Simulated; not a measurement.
# Si: a listed cell, distorted in several ways

Aim: see how energy, forces, stress and gap of Si answer to random distortions, further strains and shifts, swapped elements, distortions that keep the symmetry. Nothing is relaxed unless a step says so.

Program: an electronic-structure code. Level of theory: DFT PBE, scalar-relativistic, plane waves, PAW. These are calculated values, not measurements.

### 1 The structure to begin with

The structure is tetragonal, space group I4/mmm (No. 139). Conventional cell: a = 6.651 Å, b = 6.651 Å, c = 3.845 Å, α = 90.00°, β = 90.00°, γ = 90.00°. Si (site symmetry m2m) is surrounded by 4 Si at 2.34 to 2.38 Å.

As a file:

```xyz
4
Lattice="-3.3254 3.3254 1.9224 3.3254 -3.3254 1.9224 3.3254 3.3254 -1.9224" Properties=species:S:1:pos:R:3 pbc="T T T"
Si    1.1892    1.1892    0.0000
Si    2.1363    2.1363    1.9224
Si    2.1363   -2.1363    1.9224
Si   -2.1363    2.1363    1.9224
```

The structure comes from the Materials Project (structure only).

### 2 A random distortion, cell strained

The change: strain xx, yy, zz, yz, xz, xy = +2.2, +2.9, +2.4, +0.4, +0.0, +0.5 %; atoms moved by 0.15 Å root mean square, at most 0.18 Å.

input.yaml reads:

```yaml
crystal:
  lattice:
    - [-3.3799873152, 3.4127631892, 1.9808317074]
    - [3.3806409263, -3.3983452967, 1.9570215263]
    - [3.4132417581, 3.4315997396, -1.9558908752]
  atoms:
    - { symbol: Si, position: [0.155315185, 0.1842902607, 0.3649229463] }
    - { symbol: Si, position: [0.82239309, 0.7946990461, 0.6148241208] }
    - { symbol: Si, position: [0.1552547777, 0.8079309835, 0.0073704437] }
    - { symbol: Si, position: [0.8670369473, 0.2130797096, 0.0128824892] }
basis:
  ecutwfc: 420
kpoints:
  mp_grid: { grid: [10, 10, 10] }
hamiltonian:
  xc: pbe
scf:
  occupations: { method: gaussian, width: 0.05 }
output:
  forces: true
  stress: true
  eigenvalues: true
```

The log of the run, shortened:

```text
Warning: RAYON_NUM_THREADS=1 ignored (pool sized by the plan → 1); use --threads N
[...]
Pseudopotentials: kind: paw
Pseudopotential: Si, paw, valence charge 4, recommended cutoff 420 eV (normal), Si.paw
Functional definition: PBE
[...]
Crystal: 4 atoms, lattice volume = 91.551 Å³
Basis set: ecut = 420 eV, 1831 PW (Γ), exchange–correlation on 72×72×72 points (8 copies of the dense FFT grid, shifted against one another)
Bands: 12, of which v1, the nominal top of the filled ones, is band 8 counted from 1 (7 counted from 0)
Symmetry: 1 space group operations
Space group: P1 (ITA 1), of the structure as read, at distance tolerance 4.5e-5 Å
k-points: 504 of 1000 (time reversal used)
[...]
SCF iter   1: F=—  HF=-2542.178949 eV  |F-HF|=—  |Δ(HF+E_count)|=         —  Δρ=1.78e-3  dr2=4.56e-3  ethr=1.77e-3  ⟨swp⟩=6.3  Hψ=45238  notcnv=0
[...]
SCF iter   6: F=-2542.179384 eV  HF=-2542.179384 eV  |F-HF|=6.67e-8  |Δ(HF+E_count)|=   1.01e-6  Δρ=6.06e-6  dr2=8.69e-8  ethr=6.25e-10  ⟨swp⟩=7.0  Hψ=35860  notcnv=0
[...]
SCF converged after 6 iterations
Free energy (F): -2542.179384 eV
[...]
E sigma→0 (E₀):  -2542.179269 eV
Entropy (-TS):   -0.000230 eV (-0.058 meV/atom)
Fermi energy:    5.514598 eV
[...]
--- Forces (eV/Å), atoms counted from 1 ---
  atom   1  Si    -1.20011790     0.51867157     0.85525201
  atom   2  Si     1.80221402     0.75315615    -0.79256619
  atom   3  Si     0.12098423    -0.06124579     1.78579065
  atom   4  Si    -0.72308429    -1.21059899    -1.84848104
[...]
--- Stress (GPa, compression-positive) ---
       -7.297255       0.479506       0.923837
        0.479506       0.080358      -3.191231
        0.923837      -3.191231      -1.739423
  P = ⅓ Tr σ = -2.9854 GPa (-29.854 kbar)
--- Band table (eV; the first three rows and the last of 504) ---
  k-point 0: bands = ["-6.5111", "-2.7055", "-0.7816", "0.2749", "1.6594", "3.1382", "4.2555", "4.6621", "6.0127", "6.4418", "6.5604", "7.0692"]
[...]
```

Run time: 28 s. Hardware: 1 thread of an x86-64 CPU, shared host; peak memory 0.92 GiB.

### 3 A distortion of lower symmetry

Against the listed cell: strain xx, yy, zz, yz, xz, xy = +0.2, +0.2, +1.7, -2.0, -2.0, +0.4 %; atoms moved by 0.03 Å root mean square, at most 0.03 Å.

input.yaml reads:

```yaml
crystal:
  lattice:
    - [-3.3573741324, 3.280478706, 1.9556237081]
    - [3.280478706, -3.3573741324, 1.9556237081]
    - [3.3863720066, 3.3863720066, -2.0886414797]
  atoms:
    - { symbol: Si, position: [0.1849605062, 0.1855941979, 0.3543734114] }
    - { symbol: Si, position: [0.8144058021, 0.8150394938, 0.6456265886] }
    - { symbol: Si, position: [0.176548515, 0.823451485, 0.0] }
    - { symbol: Si, position: [0.8240851767, 0.1759148233, 0.0] }
basis:
  ecutwfc: 420
kpoints:
  mp_grid: { grid: [10, 10, 10] }
hamiltonian:
  xc: pbe
scf:
  occupations: { method: gaussian, width: 0.05 }
output:
  forces: true
  stress: true
  eigenvalues: true
  populations: true
```

The log of the run, shortened:

```text
Warning: RAYON_NUM_THREADS=1 ignored (pool sized by the plan → 1); use --threads N
[...]
Pseudopotentials: kind: paw
Pseudopotential: Si, paw, valence charge 4, recommended cutoff 420 eV (normal), Si.paw
Functional definition: PBE
[...]
Crystal: 4 atoms, lattice volume = 86.852 Å³
Basis set: ecut = 420 eV, 1715 PW (Γ), exchange–correlation on 72×72×72 points (8 copies of the dense FFT grid, shifted against one another)
Bands: 12, of which v1, the nominal top of the filled ones, is band 8 counted from 1 (7 counted from 0)
Symmetry: 2 space group operations
Space group: C2 (ITA 5), of the structure as read, at distance tolerance 4.4e-5 Å
k-points: 282 of 1000 (time reversal used)
[...]
SCF iter   1: F=—  HF=-2542.695612 eV  |F-HF|=—  |Δ(HF+E_count)|=         —  Δρ=1.59e-3  dr2=3.70e-3  ethr=1.77e-3  ⟨swp⟩=6.3  Hψ=25088  notcnv=0
[...]
SCF converged after 6 iterations
Free energy (F): -2542.695900 eV
[...]
E sigma→0 (E₀):  -2542.695900 eV
Entropy (-TS):   -0.000000 eV (-0.000 meV/atom)
Fermi energy:    5.728618 eV
[...]
--- Forces (eV/Å), atoms counted from 1 ---
  atom   1  Si     0.25999318     0.33245851    -1.12238164
  atom   2  Si    -0.33245851    -0.25999318     1.12238164
  atom   3  Si    -0.47275139     0.47275139    -0.00000000
  atom   4  Si     0.54521176    -0.54521176     0.00000000
[...]
--- Stress (GPa, compression-positive) ---
        1.800728       0.042346       3.095169
        0.042346       1.800728       3.095169
        3.095169       3.095169      -2.538563
  P = ⅓ Tr σ = 0.3543 GPa (3.543 kbar)
--- Band table (eV; the first three rows and the last of 282) ---
  k-point 0: bands = ["-6.3390", "-1.9534", "-0.0351", "0.0385", "1.7743", "4.1927", "4.2217", "4.9428", "6.4960", "7.2304", "7.4318", "7.9856"]
[...]
--- Löwdin populations: 4 sites ---
  site symbol       q [e]
     0     Si      3.9597
     1     Si      3.9597
     2     Si      3.9574
     3     Si      3.9569
  spilling = 0.010398 (of n_electrons = 16.000000)
```

It took 18 s on 1 thread of an x86-64 CPU, shared host; peak memory 0.64 GiB.

By site:

| atom | Löwdin electrons |
| --- | --- |
| Si1 | 3.96 |
| Si2 | 3.96 |
| Si3 | 3.96 |
| Si4 | 3.96 |

The Löwdin counts miss 0.17 of the 16 electrons, which the atomic orbitals do not span, so they are no charges.

Sizes of the forces (eV/Å): Si1 1.20, Si2 1.20, Si3 0.67, Si4 0.77.

### 4 One element swapped, cell strained: Si → Sn, first probe

What differs from the listed cell: Sn takes all sites of Si, and lengths are scaled by 1.151 as a first guess of the size; strain xx, yy, zz, yz, xz, xy = -4.0, -4.0, -4.0, +0.0, +0.0, +0.0 %.

input.yaml reads:

```yaml
crystal:
  lattice:
    - [-3.6767149249, 3.6767149249, 2.1254495433]
    - [3.6767149249, -3.6767149249, 2.1254495433]
    - [3.6767149249, 3.6767149249, -2.1254495433]
  atoms:
    - { symbol: Sn, position: [0.17880106, 0.17880106, 0.35760212] }
    - { symbol: Sn, position: [0.82119894, 0.82119894, 0.64239788] }
    - { symbol: Sn, position: [0.17880106, 0.82119894, 0.0] }
    - { symbol: Sn, position: [0.82119894, 0.17880106, 0.0] }
basis:
  ecutwfc: 420
kpoints:
  mp_grid: { grid: [6, 6, 6] }
hamiltonian:
  xc: pbe
scf:
  occupations: { method: gaussian, width: 0.1 }
output:
  forces: true
  stress: true
  eigenvalues: true
```

The log of the run, shortened:

```text
[...]
SCF converged after 6 iterations
Free energy (F): -24094.549999 eV
[...]
E sigma→0 (E₀):  -24094.549544 eV
Entropy (-TS):   -0.000910 eV (-0.228 meV/atom)
Fermi energy:    10.508368 eV
[...]
--- Forces (eV/Å), atoms counted from 1 ---
  atom   1  Sn     0.25240412     0.25240412     0.00000000
  atom   2  Sn    -0.25240412    -0.25240412     0.00000000
  atom   3  Sn    -0.25240412     0.25240412    -0.00000000
  atom   4  Sn     0.25240412    -0.25240412    -0.00000000
[...]
--- Stress (GPa, compression-positive) ---
       20.695867       0.000000       0.000000
        0.000000      20.695867       0.000000
        0.000000       0.000000      22.215755
  P = ⅓ Tr σ = 21.2025 GPa (212.025 kbar)
--- Band table (eV; the first three rows and the last of 30) ---
[...]
```

Run time: 3.2 s. Hardware: 1 thread of an x86-64 CPU, shared host; peak memory 0.44 GiB.

### 5 One element swapped, cell strained: Si → Sn

input.yaml: that of step 4 with these lines changed.

```diff
@@ -13,3 +13,3 @@
 kpoints:
-  mp_grid: { grid: [6, 6, 6] }
+  mp_grid: { grid: [12, 12, 12] }
 hamiltonian:
@@ -22 +22,2 @@
   eigenvalues: true
+  populations: true
```

The log of the run, shortened:

```text
Warning: RAYON_NUM_THREADS=1 ignored (pool sized by the plan → 1); use --threads N
[...]
Pseudopotentials: kind: paw
Pseudopotential: Sn, paw, valence charge 14, recommended cutoff 420 eV (normal), Sn.paw
Functional definition: PBE
[...]
Crystal: 4 atoms, lattice volume = 114.929 Å³
Basis set: ecut = 420 eV, 2239 PW (Γ), exchange–correlation on 80×80×80 points (8 copies of the dense FFT grid, shifted against one another)
Bands: 34, of which v1, the nominal top of the filled ones, is band 28 counted from 1 (27 counted from 0)
Symmetry: 16 space group operations
Space group: I4/mmm (ITA 139), of the structure as read, at distance tolerance 4.9e-5 Å
k-points: 163 of 1728
[...]
SCF iter   1: F=—  HF=-24094.565703 eV  |F-HF|=—  |Δ(HF+E_count)|=         —  Δρ=2.13e-3  dr2=1.01e-2  ethr=1.77e-3  ⟨swp⟩=6.9  Hψ=24491  notcnv=0
[...]
SCF iter   8: F=-24094.563953 eV  HF=-24094.563953 eV  |F-HF|=5.06e-8  |Δ(HF+E_count)|=   3.48e-7  Δρ=4.43e-6  dr2=5.26e-8  ethr=1.79e-10  ⟨swp⟩=10.1  Hψ=23596  notcnv=0
[...]
SCF converged after 8 iterations
Free energy (F): -24094.563953 eV
[...]
E sigma→0 (E₀):  -24094.563719 eV
Entropy (-TS):   -0.000469 eV (-0.117 meV/atom)
Fermi energy:    10.431356 eV
[...]
--- Forces (eV/Å), atoms counted from 1 ---
  atom   1  Sn     0.24697885     0.24697885     0.00000000
  atom   2  Sn    -0.24697885    -0.24697885     0.00000000
  atom   3  Sn    -0.24697885     0.24697885    -0.00000000
  atom   4  Sn     0.24697885    -0.24697885     0.00000000
[...]
--- Stress (GPa, compression-positive) ---
       20.788792      -0.000000       0.000000
       -0.000000      20.788792       0.000000
        0.000000       0.000000      22.059247
  P = ⅓ Tr σ = 21.2123 GPa (212.123 kbar)
--- Band table (eV; the first three rows and the last of 163) ---
[...]
--- Löwdin populations: 4 sites ---
  site symbol       q [e]
     0     Sn     13.9649
     1     Sn     13.9649
     2     Sn     13.9649
     3     Sn     13.9649
  spilling = 0.002508 (of n_electrons = 56.000000)
```

Run time: 22 s. Hardware: 1 thread of an x86-64 CPU, shared host; peak memory 0.69 GiB.

Site by site:

| atom | Löwdin electrons |
| --- | --- |
| Sn1 | 13.96 |
| Sn2 | 13.96 |
| Sn3 | 13.96 |
| Sn4 | 13.96 |

### 6 Random moves and strain, cell strained

The change: strain xx, yy, zz, yz, xz, xy = -2.1, -4.0, -5.5, -0.5, +0.6, -2.0 %; atoms moved by 0.06 Å root mean square, at most 0.09 Å.

input.yaml reads:

```yaml
crystal:
  lattice:
    - [-3.3106998749, 3.2483637447, 1.7813953563]
    - [3.3335378165, -3.2667801994, 1.8527593908]
    - [3.1776821033, 3.1337624278, -1.8132531126]
  atoms:
    - { symbol: Si, position: [0.1888620042, 0.1782904844, 0.3573209546] }
    - { symbol: Si, position: [0.8333759889, 0.8369093514, 0.6402237344] }
    - { symbol: Si, position: [0.155868298, 0.8049946023, 0.003122891] }
    - { symbol: Si, position: [0.8218937089, 0.1798040584, -0.0006690835] }
basis:
  ecutwfc: 420
kpoints:
  mp_grid: { grid: [10, 10, 10] }
hamiltonian:
  xc: pbe
scf:
  occupations: { method: gaussian, width: 0.05 }
output:
  forces: true
  stress: true
  eigenvalues: true
```

The log of the run, shortened:

```text
Warning: RAYON_NUM_THREADS=1 ignored (pool sized by the plan → 1); use --threads N
[...]
Pseudopotentials: kind: paw
Pseudopotential: Si, paw, valence charge 4, recommended cutoff 420 eV (normal), Si.paw
Functional definition: PBE
[...]
Crystal: 4 atoms, lattice volume = 75.473 Å³
Basis set: ecut = 420 eV, 1461 PW (Γ), exchange–correlation on 72×72×72 points (8 copies of the dense FFT grid, shifted against one another)
Bands: 12, of which v1, the nominal top of the filled ones, is band 8 counted from 1 (7 counted from 0)
Symmetry: 1 space group operations
Space group: P1 (ITA 1), of the structure as read, at distance tolerance 4.2e-5 Å
k-points: 504 of 1000 (time reversal used)
[...]
SCF iter   1: F=—  HF=-2542.269330 eV  |F-HF|=—  |Δ(HF+E_count)|=         —  Δρ=2.37e-3  dr2=6.95e-3  ethr=1.77e-3  ⟨swp⟩=6.3  Hψ=45166  notcnv=0
[...]
SCF iter   6: F=-2542.268697 eV  HF=-2542.268697 eV  |F-HF|=3.97e-9  |Δ(HF+E_count)|=   3.00e-7  Δρ=2.29e-6  dr2=5.52e-9  ethr=6.25e-10  ⟨swp⟩=6.4  Hψ=32022  notcnv=0
[...]
SCF converged after 6 iterations
Free energy (F): -2542.268697 eV
[...]
E sigma→0 (E₀):  -2542.268540 eV
Entropy (-TS):   -0.000314 eV (-0.079 meV/atom)
Fermi energy:    7.108960 eV
[...]
--- Forces (eV/Å), atoms counted from 1 ---
  atom   1  Si     0.03365265    -0.62556493     0.71311906
  atom   2  Si     0.62786885     0.33553975    -0.76503752
  atom   3  Si    -0.60076027     0.27381949     1.01178775
  atom   4  Si    -0.06076083     0.01620568    -0.95986911
[...]
--- Stress (GPa, compression-positive) ---
       13.151685       1.763941      -0.174061
        1.763941      12.555077      -2.138906
       -0.174061      -2.138906      18.811402
  P = ⅓ Tr σ = 14.8394 GPa (148.394 kbar)
--- Band table (eV; the first three rows and the last of 504) ---
  k-point 0: bands = ["-5.8217", "-1.1964", "0.9256", "1.3897", "2.8086", "5.4700", "5.8657", "6.4555", "8.5105", "8.6352", "8.9914", "9.4856"]
[...]
```

Run time: 22 s. Hardware: 1 thread of an x86-64 CPU, shared host; peak memory 0.83 GiB.

(Continued in part 2 of 2.)
